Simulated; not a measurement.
**Zr³⁺ in [Kr] 4d1: an all-electron calculation**

Aim: the levels, the sizes of the orbitals and the parts of the energy of the zirconium ion Zr3+.

The numbers are computed with a radial shooting solver on a logarithmic mesh, Libxc functionals (scalar-relativistic Kohn-Sham, PBE, spin-polarised, spherical densities, finite nucleus; open shells are filled with parallel spins first), except any that are marked as measured or tabulated.

## (1) The system

* element: zirconium (Z = 40)
* charge: +3
* electrons: 37
* configuration: [Kr] 4d1
* nuclear rms radius: 4.2694 fm

Outer shells as boxes (Hund's rule):

Zr³⁺
```
[Kr] core
4d [↑ ][  ][  ][  ][  ]
```

## (2) Self-consistent calculation

Input:

```text
Z 40
configuration [Kr] 4d1 5s0 5p0 4f0 5d0
relativity scalar-relativistic
functional pbe,pbe
spin polarised
nucleus finite rms 4.2694 fm
c 137.035999084
```

Started as:

```
> python run_ks.py task.json out
```

All runs below come from this command, one after another.

**Question.** What will this run give?

**Answer**, as computed:

```
                        quantity                   value
                    total energy     -3596.92808 hartree
exchange-correlation share of it                  3.15 %
                            −T/E                  1.0282
          highest occupied level       4d up, -28.612 eV
    most extended occupied level  4d up, <r> = 1.83 bohr
 radius at density 0.001 e/bohr³               3.24 bohr
    maxima of the radial density                       3
         ionisation energy, NIST        34.418 (exp.) eV
```

**Reading.** The radial density shows 3 maxima for 4 occupied principal shells; where shells overlap, one shows as a shoulder or not at all. Relativity lifts −T/E to 1.028. Minus the highest eigenvalue, 28.612 eV, is 83 % of the tabulated ionisation energy (34.418 eV); the potential of a semilocal functional falls off too fast, so its top eigenvalue is too shallow. Open shells are spherical and high-spin; term and fine-structure splittings are not resolved.

**Sources of the measured values.**

From NIST: ionisation energy of Zr³⁺ 34.4184 eV.

The run behind this took 0.19 s of wall time on one thread of AMD EPYC 7R43. The host was shared with other jobs.
